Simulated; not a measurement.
# BaTiO3: how settings move the results

Aim, for BaTiO3: sweep the functional, then test the spin-orbit coupling, then test the set of potentials.

Method: DFT r2SCAN, scalar-relativistic, plane waves, PAW for the base; runs at other levels say so in their headings and inputs.

1 further run of the same task is left out (set aside as unsound or not needed).

**1. The structure to begin with**

The structure is trigonal, space group R3m (No. 160). The conventional cell has a = 5.655 Å, b = 5.655 Å, c = 6.953 Å, α = 90.00°, β = 90.00°, γ = 120.00°. Around Ba (site symmetry 3m) lie 12 O at 2.79 to 2.88 Å. Ti (site symmetry 3m) is surrounded by 6 O at 1.88 to 2.14 Å. 

Coordinates:

```xyz
5
Lattice="2.8277 1.6326 2.3177 -2.8277 1.6326 2.3177 0.0000 -3.2651 2.3177" Properties=species:S:1:pos:R:3 pbc="T T T"
Ba    0.0000    0.0000    0.0000
Ti    0.0000    0.0000    3.5739
O     0.0000   -1.5996    4.5536
O    -1.3853    0.7998    4.5536
O     1.3853    0.7998    4.5536
```

The structure comes from the Crystallography Open Database; it is used as listed.

**2. The base input**

File input.yaml:

```yaml
crystal:
  lattice:
    - [2.8276681575, 1.6325549719, 2.317731608]
    - [-2.8276681575, 1.6325549719, 2.317731608]
    - [0.0, -3.2651099438, 2.317731608]
  atoms:
    - { symbol: Ba, position: [0.0, 0.0, 0.0] }
    - { symbol: Ti, position: [0.514, 0.514, 0.514] }
    - { symbol: O, position: [0.4916, 0.4916, 0.9815] }
    - { symbol: O, position: [0.4916, 0.9815, 0.4916] }
    - { symbol: O, position: [0.9815, 0.4916, 0.4916] }
basis:
  ecutwfc: 500
kpoints:
  mp_grid: { grid: [6, 6, 6] }
hamiltonian:
  xc: r2scan
scf:
  occupations: { method: gaussian, width: 0.02 }
output:
  forces: true
  stress: true
  eigenvalues: true
  populations: true
```

It was run beforehand and gave: -2036.7661 eV/atom at zero smearing, pressure 1.88 GPa, largest force 0.107 eV/Å, gap on the mesh 2.77 eV, in 7 SCF cycles and 4.7 s.

**3. Functional set to LDA**

Edit input.yaml of step 2 so:

```diff
@@ -12,3 +12,3 @@
 basis:
-  ecutwfc: 500
+  ecutwfc: 420
 kpoints:
@@ -16,3 +16,3 @@
 hamiltonian:
-  xc: r2scan
+  xc: lda
 scf:
@@ -23,2 +23 @@
   eigenvalues: true
-  populations: true
```

Started as:

```console
$ dft run input.yaml --threads 1 --pin off --max-ram 2560MiB --backend cpu --events-out ev --progress --plain --runs-dir out
```

The program printed, shortened:

```text
Warning: RAYON_NUM_THREADS=1 ignored (pool sized by the plan → 1); use --threads N
[...]
Pseudopotentials: kind: paw
Pseudopotential: Ba, paw, valence charge 10, recommended cutoff 420 eV (normal), Ba.paw
Pseudopotential: Ti, paw, valence charge 12, recommended cutoff 420 eV (normal), Ti.paw
Pseudopotential: O, paw, valence charge 6, recommended cutoff 420 eV (normal), O.paw
Functional definition: SPW92
[...]
Crystal: 5 atoms, lattice volume = 64.196 Å³
Basis set: ecut = 420 eV, 1237 PW (Γ)
Bands: 25, of which v1, the nominal top of the filled ones, is band 20 counted from 1 (19 counted from 0)
Symmetry: 6 space group operations
Space group: R3m (ITA 160), of the structure as read, at distance tolerance 4.0e-5 Å
k-points: 32 of 216 (time reversal used)
[...]
SCF iter   1: F=—  HF=-9904.494727 eV  |F-HF|=—  |Δ(HF+E_count)|=         —  Δρ=1.90e-2  dr2=2.24e-1  ethr=1.77e-3  ⟨swp⟩=6.6  Hψ=4078  notcnv=0
[...]
SCF iter   6: F=-9904.448916 eV  HF=-9904.448916 eV  |F-HF|=1.29e-8  |Δ(HF+E_count)|=   2.67e-7  Δρ=6.63e-6  dr2=2.79e-8  ethr=2.50e-10  ⟨swp⟩=10.2  Hψ=4478  notcnv=0
[...]
SCF converged after 6 iterations
Free energy (F): -9904.448916 eV
[...]
E sigma→0 (E₀):  -9904.448916 eV
Fermi energy:    11.016135 eV
[...]
--- Forces (eV/Å), atoms counted from 1 ---
  atom   1  Ba     0.00000000    -0.00000000     0.11884297
  atom   2  Ti     0.00000000     0.00000000     0.10364697
  atom   3  O      0.00000000    -0.04396593    -0.07414494
  atom   4  O     -0.03807562     0.02198297    -0.07414494
  atom   5  O      0.03807562     0.02198297    -0.07414494
[...]
--- Stress (GPa, compression-positive) ---
       -6.050120      -0.000000      -0.000000
       -0.000000      -6.050120      -0.000000
       -0.000000      -0.000000      -6.178111
  P = ⅓ Tr σ = -6.0928 GPa (-60.928 kbar)
--- Band table (eV; the first three rows and the last of 32) ---
  k-point 0: bands = ["-45.7405", "-22.3302", "-22.3302", "-22.3216", "-14.7123", "-6.6321", "-5.9330", "-5.9330", "0.1305", "0.1305", "0.1333", "7.6676", "7.6676", "7.6732", "8.5244", "8.5244", "8.7518", "9.3725", "9.5119", "9.5119", "12.1767", "12.1767", "12.3187", "14.4046", "14.4046"]
[...]
```

It took 2.2 s on 1 thread of AMD EPYC 9R45 (Zen 5), shared host; peak memory 0.42 GiB.

This run gives -1980.8898 eV/atom at zero smearing, pressure -6.09 GPa, largest force 0.119 eV/Å and a gap of 2.32 eV on the mesh.

**4. Functional: PBE**

Edit input.yaml of step 3 so:

```diff
@@ -16,3 +16,3 @@
 hamiltonian:
-  xc: lda
+  xc: pbe
 scf:
```

Started as:

```console
$ dft run input.yaml --threads 1 --pin off --max-ram 2560MiB --backend cpu --events-out ev --progress --plain --runs-dir out
```

The program printed, shortened:

```text
Warning: RAYON_NUM_THREADS=1 ignored (pool sized by the plan → 1); use --threads N
[...]
[... 4 set-up lines as earlier in the session ...]
Functional definition: PBE
[...]
Crystal: 5 atoms, lattice volume = 64.196 Å³
Basis set: ecut = 420 eV, 1237 PW (Γ), exchange–correlation on 54×54×54 points (8 copies of the dense FFT grid, shifted against one another)
Bands: 25, of which v1, the nominal top of the filled ones, is band 20 counted from 1 (19 counted from 0)
[... 2 set-up lines as earlier in the session ...]
k-points: 32 of 216 (time reversal used)
[...]
SCF iter   1: F=—  HF=-10159.591822 eV  |F-HF|=—  |Δ(HF+E_count)|=         —  Δρ=1.54e-3  dr2=9.14e-4  ethr=1.77e-3  ⟨swp⟩=6.6  Hψ=4080  notcnv=0
[...]
SCF iter   6: F=-10159.591749 eV  HF=-10159.591749 eV  |F-HF|=1.60e-9  |Δ(HF+E_count)|=   7.44e-8  Δρ=2.92e-6  dr2=2.66e-9  ethr=2.24e-10  ⟨swp⟩=7.1  Hψ=3795  notcnv=0
[...]
SCF converged after 6 iterations
Free energy (F): -10159.591749 eV
[...]
E sigma→0 (E₀):  -10159.591749 eV
Fermi energy:    11.441702 eV
[...]
--- Forces (eV/Å), atoms counted from 1 ---
  atom   1  Ba     0.00000000    -0.00000000     0.09326402
  atom   2  Ti    -0.00000000     0.00000000    -0.06080663
  atom   3  O      0.00000000    -0.18084841    -0.01082531
  atom   4  O     -0.15661932     0.09042421    -0.01082531
  atom   5  O      0.15661932     0.09042421    -0.01082531
[...]
--- Stress (GPa, compression-positive) ---
        5.099480      -0.000000      -0.000000
       -0.000000       5.099480      -0.000000
       -0.000000      -0.000000       4.830344
  P = ⅓ Tr σ = 5.0098 GPa (50.098 kbar)
--- Band table (eV; the first three rows and the last of 32) ---
[... band rows left out ...]
[...]
```

It took 1.5 s on 1 thread of AMD EPYC 9R45 (Zen 5), shared host; peak memory 0.44 GiB.

Read-out: -2031.9183 eV/atom at zero smearing, pressure 5.01 GPa, largest force 0.181 eV/Å and a gap of 2.41 eV on the mesh.

**5. Functional set to PBEsol**

Edit input.yaml of step 4 so:

```diff
@@ -16,3 +16,3 @@
 hamiltonian:
-  xc: pbe
+  xc: pbesol
 scf:
```

Started as:

```console
$ dft run input.yaml --threads 1 --pin off --max-ram 2560MiB --backend cpu --events-out ev --progress --plain --runs-dir out
```

The program printed, shortened:

```text
Warning: RAYON_NUM_THREADS=1 ignored (pool sized by the plan → 1); use --threads N
[...]
[... 4 set-up lines as earlier in the session ...]
Functional definition: PBEsol
[...]
Crystal: 5 atoms, lattice volume = 64.196 Å³
Basis set: ecut = 420 eV, 1237 PW (Γ), exchange–correlation on 54×54×54 points (8 copies of the dense FFT grid, shifted against one another)
Bands: 25, of which v1, the nominal top of the filled ones, is band 20 counted from 1 (19 counted from 0)
[... 2 set-up lines as earlier in the session ...]
k-points: 32 of 216 (time reversal used)
[...]
SCF iter   1: F=—  HF=-10027.512523 eV  |F-HF|=—  |Δ(HF+E_count)|=         —  Δρ=1.69e-2  dr2=1.58e-1  ethr=1.77e-3  ⟨swp⟩=6.6  Hψ=4090  notcnv=0
[...]
SCF iter   6: F=-10027.477869 eV  HF=-10027.477869 eV  |F-HF|=1.54e-9  |Δ(HF+E_count)|=   7.88e-8  Δρ=7.25e-6  dr2=2.00e-8  ethr=2.50e-10  ⟨swp⟩=10.1  Hψ=4378  notcnv=0
[...]
SCF converged after 6 iterations
Free energy (F): -10027.477869 eV
[...]
E sigma→0 (E₀):  -10027.477869 eV
Fermi energy:    11.273949 eV
[...]
--- Forces (eV/Å), atoms counted from 1 ---
  atom   1  Ba     0.00000000    -0.00000000     0.10228388
  atom   2  Ti     0.00000000     0.00000000     0.00256751
  atom   3  O      0.00000000    -0.12423679    -0.03495813
  atom   4  O     -0.10759222     0.06211840    -0.03495813
  atom   5  O      0.10759222     0.06211840    -0.03495813
[...]
--- Stress (GPa, compression-positive) ---
       -1.209958       0.000000      -0.000000
       -0.000000      -1.209958      -0.000000
       -0.000000      -0.000000      -1.418447
  P = ⅓ Tr σ = -1.2795 GPa (-12.795 kbar)
--- Band table (eV; the first three rows and the last of 32) ---
[... band rows left out ...]
[...]
```

Run time: 1.6 s. Hardware: 1 thread of AMD EPYC 9R45 (Zen 5), shared host; peak memory 0.41 GiB.

Read-out: -2005.4956 eV/atom at zero smearing, pressure -1.28 GPa, largest force 0.129 eV/Å and a gap of 2.36 eV on the mesh.

**6. The sweep of the functional side by side**

The atoms stay where they are; pressure is positive in compression.

| functional | mesh | cutoff (eV) | gap on the mesh (eV) | pressure (GPa) | largest force (eV/Å) | CPU time | time against the first |
| --- | --- | --- | --- | --- | --- | --- | --- |
| r2SCAN | 6×6×6 | 500 | 2.77 | 1.9 | 0.107 | 4.7 s | 1 |
| LDA | 6×6×6 | 420 | 2.32 | -6.1 | 0.119 | 2.2 s | 0.48 |
| PBE | 6×6×6 | 420 | 2.41 | 5.0 | 0.181 | 1.5 s | 0.33 |
| PBEsol | 6×6×6 | 420 | 2.36 | -1.3 | 0.129 | 1.6 s | 0.34 |

CPU times come from a shared host, so they are rough.

The gap on the mesh runs from 2.32 eV (LDA) to 2.77 eV (r2SCAN). At this one cell the pressure rises in the order LDA, PBEsol, r2SCAN, PBE: the lower it is, the smaller the cell that the functional prefers.

**7. Spin-orbit coupling set to on**

Edit input.yaml of step 5 so:

```diff
@@ -12,3 +12,3 @@
 basis:
-  ecutwfc: 420
+  ecutwfc: 500
 kpoints:
@@ -16,3 +16,3 @@
 hamiltonian:
-  xc: pbesol
+  xc: r2scan
 scf:
@@ -23 +23,5 @@
   eigenvalues: true
+  populations: true
+magnetization:
+  noncollinear: true
+  spin_orbit: true
```

Started as:

```console
$ dft run input.yaml --threads 1 --pin off --max-ram 2560MiB --backend cpu --events-out ev --progress --plain --runs-dir out
```

The program printed, shortened:

```text
Warning: RAYON_NUM_THREADS=1 ignored (pool sized by the plan → 1); use --threads N
[...]
Pseudopotentials: kind: paw_fr
Pseudopotential: Ba, paw_fr, valence charge 10, recommended cutoff 500 eV (meta_gga), Ba.paw#standard-fr
Pseudopotential: Ti, paw_fr, valence charge 12, recommended cutoff 500 eV (meta_gga), Ti.paw#standard-fr
Pseudopotential: O, paw_fr, valence charge 6, recommended cutoff 500 eV (meta_gga), O.paw#standard-fr
Functional definition: r2SCAN
[...]
non-collinear run that drives no moment, with spin-orbit: no starting moment large enough to seed its density (crystal.atoms[].spin), no starting occupations that ask for one, no magnetisation constraint and no magnetic field, so the semilocal B_xc is pinned to zero
Crystal: 5 atoms, lattice volume = 64.196 Å³
[...]
  site 4: m = (+0.0000, +0.0000, +0.0000) μB, |m| = 0.0000 μB  (R = 0.77 Å)
Free energy (F): -10169.547953 eV
[...]
E sigma→0 (E₀):  -10169.547953 eV
Fermi energy:    11.303539 eV
[...]
--- Forces (eV/Å), atoms counted from 1 ---
  atom   1  Ba     0.00000000    -0.00000000     0.08909484
  atom   2  Ti     0.00000000     0.00000000    -0.01270507
  atom   3  O      0.00000000    -0.10420415    -0.02549412
  atom   4  O     -0.09024344     0.05210207    -0.02549412
  atom   5  O      0.09024344     0.05210207    -0.02549412
[...]
--- Stress (GPa, compression-positive) ---
        1.930266      -0.000000      -0.000000
       -0.000000       1.930266      -0.000000
       -0.000000      -0.000000       1.772368
  P = ⅓ Tr σ = 1.8776 GPa (18.776 kbar)
--- Band table (eV; the first three rows and the last of 32) ---
[...]
--- Löwdin populations: 5 sites ---
  site symbol       q [e]
     0     Ba      8.2159
     1     Ti     10.7155
     2      O      6.9099
     3      O      6.9099
     4      O      6.9099
  spilling = 0.008474 (of n_electrons = 40.000000)
```

Wall time 19 s (1 thread of AMD EPYC 9R45 (Zen 5), shared host); peak memory 0.82 GiB.

Read-out: -2033.9096 eV/atom at zero smearing, pressure 1.88 GPa, largest force 0.107 eV/Å and a gap of 2.76 eV on the mesh.

**8. The sweep of the spin-orbit coupling side by side**

The atoms stay where they are; pressure is positive in compression.

| spin-orbit coupling | gap on the mesh (eV) | pressure (GPa) | largest force (eV/Å) | CPU time | time against the first |
| --- | --- | --- | --- | --- | --- |
| off | 2.77 | 1.9 | 0.107 | 4.7 s | 1 |
| on | 2.76 | 1.9 | 0.107 | 19 s | 4.2 |

CPU times come from a shared host, so they are rough.

The gap on the mesh runs from 2.76 eV (on) to 2.77 eV (off). The pressure shifts by +0.0 GPa, and the run costs 4.2 times the time. Totals with and without spin-orbit coupling count from different zeros, so their difference is no spin-orbit energy.

**9. Set of potentials: PAW (harder set)**

Edit input.yaml of step 7 so:

```diff
@@ -11,4 +11,3 @@
     - { symbol: O, position: [0.9815, 0.4916, 0.4916] }
-basis:
-  ecutwfc: 500
+basis: {}
 kpoints:
@@ -17,2 +16,3 @@
   xc: r2scan
+  pseudopotentials: { kind: paw, source: dft }
 scf:
@@ -23,5 +23 @@
   eigenvalues: true
-  populations: true
-magnetization:
-  noncollinear: true
-  spin_orbit: true
```

Started as:

```console
$ dft run input.yaml --threads 1 --pin off --max-ram 2560MiB --backend cpu --events-out ev --progress --plain --runs-dir out
```

The program printed, shortened:

```text
Warning: RAYON_NUM_THREADS=1 ignored (pool sized by the plan → 1); use --threads N
[...]
[... 1 set-up line as earlier in the session ...]
Pseudopotential: Ba, paw, valence charge 10, recommended cutoff 300 eV (meta_gga), Ba.paw
Pseudopotential: Ti, paw, valence charge 12, recommended cutoff 740 eV (normal), Ti.paw
Pseudopotential: O, paw, valence charge 6, recommended cutoff 1050 eV (meta_gga), O.paw
[... 1 set-up line as earlier in the session ...]
[...]
Crystal: 5 atoms, lattice volume = 64.196 Å³
Basis set: ecut = 1050 eV, 4945 PW (Γ), exchange–correlation on 240×240×240 points (64 copies of the dense FFT grid, shifted against one another)
Bands: 25, of which v1, the nominal top of the filled ones, is band 20 counted from 1 (19 counted from 0)
[... 2 set-up lines as earlier in the session ...]
k-points: 32 of 216 (time reversal used)
[...]
SCF iter   1: F=—  HF=-10170.938517 eV  |F-HF|=—  |Δ(HF+E_count)|=         —  Δρ=1.00e-1  dr2=8.28e0  dr2_τ=2.18e0  ethr=3.10e-3  ⟨swp⟩=6.7  Hψ=3941  notcnv=0
[...]
SCF iter  10: F=-10168.964313 eV  HF=-10168.964313 eV  |F-HF|=2.73e-11  |Δ(HF+E_count)|=   5.55e-9  Δρ=2.13e-6  dr2=1.03e-9  dr2_τ=1.93e-9  ethr=2.50e-10  ⟨swp⟩=14.7  Hψ=4623  notcnv=0
[...]
SCF converged after 10 iterations
Free energy (F): -10168.964313 eV
[...]
E sigma→0 (E₀):  -10168.964313 eV
Fermi energy:    11.329583 eV
[...]
--- Forces (eV/Å), atoms counted from 1 ---
  atom   1  Ba     0.00000000    -0.00000000     0.08884208
  atom   2  Ti     0.00000000    -0.00000000    -0.00549864
  atom   3  O      0.00000000    -0.09988417    -0.02777116
  atom   4  O     -0.08650223     0.04994208    -0.02777116
  atom   5  O      0.08650223     0.04994208    -0.02777116
[...]
--- Stress (GPa, compression-positive) ---
        1.881461      -0.000000      -0.000000
       -0.000000       1.881461      -0.000000
       -0.000000      -0.000000       1.729277
  P = ⅓ Tr σ = 1.8307 GPa (18.307 kbar)
--- Band table (eV; the first three rows and the last of 32) ---
[... band rows left out ...]
[...]
```

Wall time 12 s (1 thread of AMD EPYC 9R45 (Zen 5), shared host); peak memory 1.5 GiB.

Read-out: -2033.7929 eV/atom at zero smearing, pressure 1.83 GPa, largest force 0.104 eV/Å and a gap of 2.76 eV on the mesh.

**10. Set of potentials: norm-conserving potentials**

Edit input.yaml of step 9 so:

```diff
@@ -16,3 +16,3 @@
   xc: r2scan
-  pseudopotentials: { kind: paw, source: dft }
+  pseudopotentials: { kind: nc }
 scf:
```

Started as:

```console
$ dft run input.yaml --threads 1 --pin off --max-ram 2560MiB --backend cpu --events-out ev --progress --plain --runs-dir out
```

The program printed, shortened:

```text
Warning: RAYON_NUM_THREADS=1 ignored (pool sized by the plan → 1); use --threads N
[...]
Pseudopotentials: kind: nc
Pseudopotential: Ba, nc, valence charge 10, recommended cutoff 680 eV (normal), Ba.nc.paw
Pseudopotential: Ti, nc, valence charge 12, recommended cutoff 1142.878222 eV (normal), Ti.nc.paw
Pseudopotential: O, nc, valence charge 6, recommended cutoff 1290 eV (normal), O.nc.paw
[... 1 set-up line as earlier in the session ...]
[...]
Crystal: 5 atoms, lattice volume = 64.196 Å³
Basis set: ecut = 1290 eV, 6775 PW (Γ), exchange–correlation on 192×192×192 points (64 copies of the dense FFT grid, shifted against one another)
Bands: 25, of which v1, the nominal top of the filled ones, is band 20 counted from 1 (19 counted from 0)
[... 2 set-up lines as earlier in the session ...]
k-points: 32 of 216 (time reversal used)
[...]
SCF iter   1: F=—  HF=-4271.101899 eV  |F-HF|=—  |Δ(HF+E_count)|=         —  Δρ=5.10e-2  dr2=2.00e0  dr2_τ=4.63e0  ethr=3.10e-3  ⟨swp⟩=16.1  Hψ=7039  notcnv=0
[...]
SCF iter   8: F=-4270.933397 eV  HF=-4270.933397 eV  |F-HF|=3.63e-9  |Δ(HF+E_count)|=   2.77e-8  Δρ=5.69e-6  dr2=1.08e-8  dr2_τ=3.25e-8  ethr=2.50e-10  ⟨swp⟩=21.4  Hψ=6205  notcnv=0
[...]
SCF converged after 8 iterations
Free energy (F): -4270.933397 eV
[...]
E sigma→0 (E₀):  -4270.933397 eV
Fermi energy:    11.359423 eV
[...]
--- Forces (eV/Å), atoms counted from 1 ---
  atom   1  Ba     0.00000000    -0.00000000     0.08966746
  atom   2  Ti     0.00000000    -0.00000000    -0.01806538
  atom   3  O      0.00000000    -0.10332775    -0.02386824
  atom   4  O     -0.08948446     0.05166388    -0.02386824
  atom   5  O      0.08948446     0.05166388    -0.02386824
[...]
--- Stress (GPa, compression-positive) ---
        1.850936      -0.000000      -0.000000
       -0.000000       1.850936      -0.000000
       -0.000000      -0.000000       1.688631
  P = ⅓ Tr σ = 1.7968 GPa (17.968 kbar)
--- Band table (eV; the first three rows and the last of 32) ---
[... band rows left out ...]
[...]
```

It took 12 s on 1 thread of AMD EPYC 9R45 (Zen 5), shared host; peak memory 0.91 GiB.

Read-out: -854.1867 eV/atom at zero smearing, pressure 1.80 GPa, largest force 0.106 eV/Å and a gap of 2.77 eV on the mesh.

**11. The sweep of the set of potentials side by side**

The atoms stay where they are; pressure is positive in compression.

| set of potentials | cutoff (eV) | gap on the mesh (eV) | pressure (GPa) | largest force (eV/Å) | CPU time | time against the first |
| --- | --- | --- | --- | --- | --- | --- |
| PAW (default set) | 500 | 2.77 | 1.9 | 0.107 | 4.7 s | 1 |
| PAW (harder set) | 1050 | 2.76 | 1.8 | 0.104 | 12 s | 2.6 |
| norm-conserving potentials | 1290 | 2.77 | 1.8 | 0.106 | 12 s | 2.5 |

The times were taken beside other jobs on the same host; read them as orders of magnitude.

The gap on the mesh stays at 2.77 eV. The sets of potentials differ by 0.1 GPa in pressure; their total energies have different zeros and cannot be compared.

**12. Results**

| quantity | value |
| --- | --- |
| gap on the mesh (eV) by functional | r2SCAN: 2.77; LDA: 2.32; PBE: 2.41; PBEsol: 2.36 |
| gap on the mesh (eV) by spin-orbit coupling | off: 2.77; on: 2.76 |
| gap on the mesh (eV) by set of potentials | PAW (default set): 2.77; PAW (harder set): 2.76; norm-conserving potentials: 2.77 |

In words: The gap on the mesh runs from 2.32 eV (LDA) to 2.77 eV (r2SCAN). The gap on the mesh runs from 2.76 eV (on) to 2.77 eV (off). The gap on the mesh stays at 2.77 eV.
